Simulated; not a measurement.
**ZnCl₂: one molecule under many settings**

Aim: run ZnCl₂ under a spread of inputs, and see what each costs and gives.

Program: an electronic-structure code, Gaussian basis. Level of theory: the settings change from run to run. These are calculated values, not measurements.

**1. The relaxed structure**

An earlier PBE0-D4 in a triple-zeta def2 set relaxation fixed the geometry.

3 atoms, charge 0, spin multiplicity 1.

Atoms are counted from 1 here; the program's logs count them from 0.

Bond lengths: Cl1–Zn2 2.083 Å, Zn2–Cl3 2.083 Å. Angles: Cl1–Zn2–Cl3 180.0°.

Geometry (Å):

```xyz
3
charge 0, multiplicity 1
Cl   -1.71176    0.81417   -0.85579
Zn   -0.00352   -0.02115   -0.00430
Cl    1.70428   -0.85781    0.84679
```

**2. wB97/def2-TZVPD**

Set apart from the defaults: density fitting with def2-universal-jkfit, relativity set to none.

File in.yaml:

```yaml
crystal:
  periodic: [false, false, false]
  atoms:
    - {symbol: Cl, position_ang: [-1.711760, 0.814165, -0.855790]}
    - {symbol: Zn, position_ang: [-0.003517, -0.021153, -0.004295]}
    - {symbol: Cl, position_ang: [1.704277, -0.857812, 0.846785]}
basis:
  gaussian: {orbitals: def2-TZVPD, fitting: {mean_field: def2-universal-jkfit}}
hamiltonian: {xc: {name: wB97}, pseudopotentials: {relativity: none}}
output: {forces: true}
```

Started as:

```bash
> dft run in.yaml --threads 4 --pin off --events-out ev --progress --plain --max-ram 10444MiB
```

What it wrote:

```text
Functional definition: wB97
  name "wB97"
  cite "Chai & Head-Gordon, J. Chem. Phys. 128, 084106 (2008) doi:10.1063/1.2834918"
  cite "Becke, J. Chem. Phys. 107, 8554 (1997) doi:10.1063/1.475007"
  parameter omega = 0.4/bohr
  parameter cx1 = 1.13116
  parameter cx2 = -2.74915
  parameter cx3 = 12.0900
  parameter cx4 = -5.71642
  parameter css1 = -2.55352
  parameter css2 = 11.8926
  parameter css3 = -26.9452
  parameter css4 = 17.0927
  parameter cos1 = 3.99051
  parameter cos2 = -17.0066
  parameter cos3 = 1.07292
  parameter cos4 = 8.88211
  # The coefficients of nought are those of the uniform gas.
  exchange = spin_sum(e_x_unif_sr(omega)*poly(b97_u_x, 1, cx1, cx2, cx3, cx4)) + exact_x_lr(omega)
  correlation = spin_sum(e_c_pw_same_spin*poly(b97_u_same, 1, css1, css2, css3, css4))
      + integral(e_c_pw_opposite_spin*poly(b97_u_opposite, 1, cos1, cos2, cos3, cos4))
520 factors; integrals over basis functions are off by at most 3.0e-1 eV
520 factors; integrals over basis functions are off by at most 6.9e-3 eV
mean field evaluation 1: about -73470.7600 eV, gradient 3.8e1 eV
mean field evaluation 2: about -73470.1600 eV, gradient 6.3e1 eV
mean field evaluation 4: about -73472.9682 eV, gradient 9.9e-1 eV
mean field evaluation 8: about -73472.9739 eV, gradient 2.4e-2 eV
mean field -73472.97392036 eV, -2700.0819898027 hartree, gradient 3.7e-5 eV, S^2 0.000000; 0 other end points of the search recorded, 0 dependent functions left out
the calculation of the forces begins
reference -73472.97390201 eV, -2700.0819891284 hartree; 32, 32 occupied and 111, 111 virtual orbitals, 520 factors
Total energy: -73472.97390201 eV, -2700.0819891284 hartree
Atom 0 at    -1.711760     0.814165    -0.855790 Å, force     0.229342    -0.111573     0.114389 eV/Å
Atom 1 at    -0.003517    -0.021153    -0.004295 Å, force    -0.000391    -0.001166    -0.000361 eV/Å
Atom 2 at     1.704277    -0.857812     0.846785 Å, force    -0.228951     0.112739    -0.114028 eV/Å
Dipole moment:     0.000160     0.000478     0.000148 e Å
```

It took 2.4 s on 4 threads of Arm Neoverse V2, shared host.

Largest force 0.280 eV/Å, dipole 0.00 D.

**3. SPW92/aug-cc-pVDZ**

This run has finite nuclei, a point charge of 2.00 e beside it, the search for lower states set to light.

File in.yaml:

```yaml
crystal:
  periodic: [false, false, false]
  atoms:
    - {symbol: Cl, position_ang: [-1.711760, 0.814165, -0.855790]}
    - {symbol: Zn, position_ang: [-0.003517, -0.021153, -0.004295]}
    - {symbol: Cl, position_ang: [1.704277, -0.857812, 0.846785]}
basis:
  gaussian: {orbitals: aug-cc-pVDZ, nuclear_model: gaussian, point_charges: [{charge: 2.00, position_ang: [4.933, 0.283, -0.235]}]}
hamiltonian: {xc: {name: SPW92}}
scf: {lower_state_search: light}
output: {forces: true}
```

Same command.

What it wrote:

```text
Functional definition: SPW92
  name "SPW92"
  cite "Dirac, Proc. Camb. Phil. Soc. 26, 376 (1930) doi:10.1017/S0305004100016108"
  cite "Slater, Phys. Rev. 81, 385 (1951) doi:10.1103/PhysRev.81.385"
  cite "Perdew & Wang, Phys. Rev. B 45, 13244 (1992) doi:10.1103/PhysRevB.45.13244"
  exchange = slater_x
  correlation = pw_c
1251 factors; their error is unknown
mean field evaluation 1: about -73305.9855 eV, gradient 6.5e1 eV
mean field evaluation 2: about -73283.8749 eV, gradient 1.6e2 eV
mean field evaluation 4: about -73310.4377 eV, gradient 1.2e1 eV
mean field evaluation 8: about -73310.8860 eV, gradient 1.6e-1 eV
mean field evaluation 16: about -73310.8686 eV, gradient 3.0e-5 eV
mean field -73310.86857810 eV, -2694.1247283536 hartree, gradient 3.0e-5 eV, S^2 0.000000; 2 other end points of the search recorded, 0 dependent functions left out
the calculation of the forces begins
reference -73310.86864235 eV, -2694.1247307147 hartree; 32, 32 occupied and 81, 81 virtual orbitals, 1251 factors
Total energy: -73310.86864235 eV, -2694.1247307147 hartree
Atom 0 at    -1.711760     0.814165    -0.855790 Å, force     0.874241    -0.376805     0.386126 eV/Å
Atom 1 at    -0.003517    -0.021153    -0.004295 Å, force    -1.382272     0.461983    -0.478014 eV/Å
Atom 2 at     1.704277    -0.857812     0.846785 Å, force     1.500997     0.325441    -0.299848 eV/Å
Dipole moment:    -1.004686     0.025812    -0.039418 e Å
```

It took 0.9 s on 4 threads of Arm Neoverse V2, shared host.

Largest force 1.565 eV/Å, dipole 4.83 D.

**4. r2SCAN50/def2-TZVP**

This run has multiplicity 3, restricted open-shell orbitals.

File in.yaml:

```yaml
crystal:
  periodic: [false, false, false]
  atoms:
    - {symbol: Cl, position_ang: [-1.711760, 0.814165, -0.855790]}
    - {symbol: Zn, position_ang: [-0.003517, -0.021153, -0.004295]}
    - {symbol: Cl, position_ang: [1.704277, -0.857812, 0.846785]}
basis:
  gaussian: {orbitals: def2-TZVP}
magnetization: {spin_polarized: false, initial_magnetization: 2}
hamiltonian: {xc: {name: r2SCAN50}}
```

Launched as before.

What it wrote:

```text
Functional definition: r2SCAN50
  name "r2SCAN50"
  cite "Bursch, Neugebauer, Ehlert & Grimme, J. Chem. Phys. 156, 134105 (2022) doi:10.1063/5.0086040"
  cite "Furness, Kaplan, Ning, Perdew & Sun, J. Phys. Chem. Lett. 11, 8208 (2020) doi:10.1021/acs.jpclett.0c02405"
  cite "Furness, Kaplan, Ning, Perdew & Sun, J. Phys. Chem. Lett. 11, 9248 (2020) doi:10.1021/acs.jpclett.0c03077"
  parent r2scan
  parameter a = 0.5
  parameter k0 = 0.174
  parameter k1 = 0.065
  parameter a1 = 4.9479
  exchange = (1 - a)*r2scan_x(k0 = k0, k1 = k1, a1 = a1) + a*exact_x
  correlation = r2scan_c
833 factors; integrals over basis functions are off by at most 1.0e-3 eV
mean field evaluation 1: about -73457.5143 eV, gradient 1.9e1 eV
mean field evaluation 2: about -73457.7307 eV, gradient 1.9e1 eV
mean field evaluation 4: about -73458.3045 eV, gradient 2.5e0 eV
mean field evaluation 8: about -73458.3215 eV, gradient 1.3e-1 eV
mean field evaluation 16: about -73458.3216 eV, gradient 3.5e-4 eV
mean field evaluation 32: about -73458.3425 eV, gradient 1.8e-4 eV
mean field evaluation 64: about -73458.3324 eV, gradient 1.9e0 eV
mean field evaluation 96: about -73458.3423 eV, gradient 2.1e-1 eV
mean field -73458.34250182 eV, -2699.5442950889 hartree, gradient 8.8e-6 eV, S^2 2.000000; 9 other end points of the search recorded, 0 dependent functions left out
reference -73458.34250963 eV, -2699.5442953758 hartree; 33, 31 occupied and 89, 91 virtual orbitals, 833 factors
Total energy: -73458.34250963 eV, -2699.5442953758 hartree
```

Run time: 77 s. Hardware: 4 threads of Arm Neoverse V2, shared host; peak memory 0.49 GiB.

**5. HSE06/def2-mTZVP**

This run has charge +1, multiplicity 2, D4 dispersion.

in.yaml: that of step 4 with these lines changed.

```diff
@@ -7,4 +7,6 @@
 basis:
-  gaussian: {orbitals: def2-TZVP}
-magnetization: {spin_polarized: false, initial_magnetization: 2}
-hamiltonian: {xc: {name: r2SCAN50}}
+  gaussian: {orbitals: def2-mTZVP}
+total_charge: 1
+magnetization: {spin_polarized: true, initial_magnetization: 1}
+hamiltonian: {xc: {name: HSE06}, dispersion: d4}
+output: {forces: true}
```

Launched as before.

What it wrote:

```text
Functional definition: HSE06
  name "HSE06"
  cite "Heyd, Scuseria & Ernzerhof, J. Chem. Phys. 118, 8207 (2003) doi:10.1063/1.1564060"
  cite "Krukau, Vydrov, Izmaylov & Scuseria, J. Chem. Phys. 125, 224106 (2006) doi:10.1063/1.2404663"
  cite "Heyd & Scuseria, J. Chem. Phys. 120, 7274 (2004) doi:10.1063/1.1668634"
  cite "Ernzerhof & Perdew, J. Chem. Phys. 109, 3313 (1998) doi:10.1063/1.476928"
  cite "Perdew, Burke & Ernzerhof, Phys. Rev. Lett. 77, 3865 (1996) doi:10.1103/PhysRevLett.77.3865"
  parent pbe
  parameter a = 0.25
  parameter omega = 0.11/bohr
  # The whole range is PBE's own exchange, as in plane waves. The composition of these papers is wPBEh.
  exchange = pbe_x - a*pbe_x_sr(omega) + a*exact_x_sr(omega)
  correlation = pbe_c
733 factors; integrals over basis functions are off by at most 5.3e-4 eV
44 factors; integrals over basis functions are off by at most 6.2e-7 eV
mean field evaluation 1: about -73436.7517 eV, gradient 3.9e1 eV
mean field evaluation 2: about -73428.2038 eV, gradient 7.8e1 eV
mean field evaluation 4: about -73441.7547 eV, gradient 2.7e0 eV
mean field evaluation 8: about -73441.8718 eV, gradient 1.9e-1 eV
mean field evaluation 16: about -73441.8718 eV, gradient 8.8e-5 eV
mean field evaluation 32: about -73441.8718 eV, gradient 1.9e-4 eV
mean field evaluation 64: about -73441.8718 eV, gradient 1.0e-2 eV
mean field -73441.87184130 eV, -2698.9390094791 hartree, gradient 2.0e-9 eV, S^2 0.756280; 7 other end points of the search recorded, 0 dependent functions left out
the calculation of the forces begins
reference -73441.87187240 eV, -2698.9390106222 hartree; 32, 31 occupied and 45, 46 virtual orbitals, 733 factors
Total energy: -73441.92061641 eV, -2698.9408019313 hartree
Atom 0 at    -1.711760     0.814165    -0.855790 Å, force    -0.521655     0.255460    -0.259980 eV/Å
Atom 1 at    -0.003517    -0.021153    -0.004295 Å, force    -0.000078    -0.000234    -0.000072 eV/Å
Atom 2 at     1.704277    -0.857812     0.846785 Å, force     0.521733    -0.255226     0.260052 eV/Å
Dipole moment:     0.000103     0.000308     0.000095 e Å
```

Wall time 11 s (4 threads of Arm Neoverse V2, shared host).

Largest force 0.636 eV/Å, ⟨S²⟩ 0.756.

**6. revPBE/aug-pcseg-2**

Set apart from the defaults: multiplicity 3, atoms shaken by 0.03 Å, D3(BJ) dispersion.

File in.yaml:

```yaml
crystal:
  periodic: [false, false, false]
  atoms:
    - {symbol: Cl, position_ang: [-1.719459, 0.793098, -0.833555]}
    - {symbol: Zn, position_ang: [0.007474, 0.020147, -0.004987]}
    - {symbol: Cl, position_ang: [1.696165, -0.824075, 0.849944]}
basis:
  gaussian: {orbitals: aug-pcseg-2}
magnetization: {spin_polarized: true, initial_magnetization: 2}
hamiltonian: {xc: {name: revPBE}, dispersion: d3bj}
output: {forces: true}
```

The command is unchanged.

What it wrote:

```text
Functional definition: revPBE
  name "revPBE"
  cite "Zhang & Yang, Phys. Rev. Lett. 80, 890 (1998) doi:10.1103/PhysRevLett.80.890"
  cite "Perdew, Burke & Ernzerhof, Phys. Rev. Lett. 77, 3865 (1996) doi:10.1103/PhysRevLett.77.3865"
  parameter kappa = 1.245
  parameter beta = 0.06672455060314922
  exchange = pbe_x(kappa = kappa, mu = beta*pi^2/3)
  correlation = pbe_c(beta = beta)
1145 factors; their error is unknown
mean field evaluation 1: about -73449.1270 eV, gradient 6.4e1 eV
mean field evaluation 2: about -73417.8244 eV, gradient 1.4e2 eV
mean field evaluation 4: about -73451.8525 eV, gradient 2.7e1 eV
mean field evaluation 8: about -73457.5328 eV, gradient 2.8e0 eV
mean field evaluation 16: about -73457.5618 eV, gradient 2.9e-4 eV
mean field evaluation 32: about -73457.5618 eV, gradient 8.1e-3 eV
mean field evaluation 64: about -73457.5623 eV, gradient 7.5e-6 eV
mean field evaluation 96: about -73457.0955 eV, gradient 3.3e-4 eV
mean field evaluation 128: about -73455.6959 eV, gradient 5.7e0 eV
mean field -73457.56227560 eV, -2699.5156223044 hartree, gradient 2.0e-10 eV, S^2 2.002353; 12 other end points of the search recorded, 0 dependent functions left out
the calculation of the forces begins
reference -73457.56234933 eV, -2699.5156250139 hartree; 33, 31 occupied and 148, 150 virtual orbitals, 1145 factors
Total energy: -73457.70594701 eV, -2699.5209021314 hartree
Atom 0 at    -1.719459     0.793098    -0.833555 Å, force    -3.050276     1.273741    -1.417201 eV/Å
Atom 1 at     0.007474     0.020147    -0.004987 Å, force     0.245098     0.222234    -0.050315 eV/Å
Atom 2 at     1.696165    -0.824075     0.849944 Å, force     2.805178    -1.495976     1.467517 eV/Å
Dipole moment:    -0.023833    -0.037871     0.013118 e Å
```

Run time: 50 s. Hardware: 4 threads of Arm Neoverse V2, shared host; peak memory 0.58 GiB.

Largest force 3.597 eV/Å, dipole 0.22 D, ⟨S²⟩ 2.002.

(Part 1 of 2 ends here.)
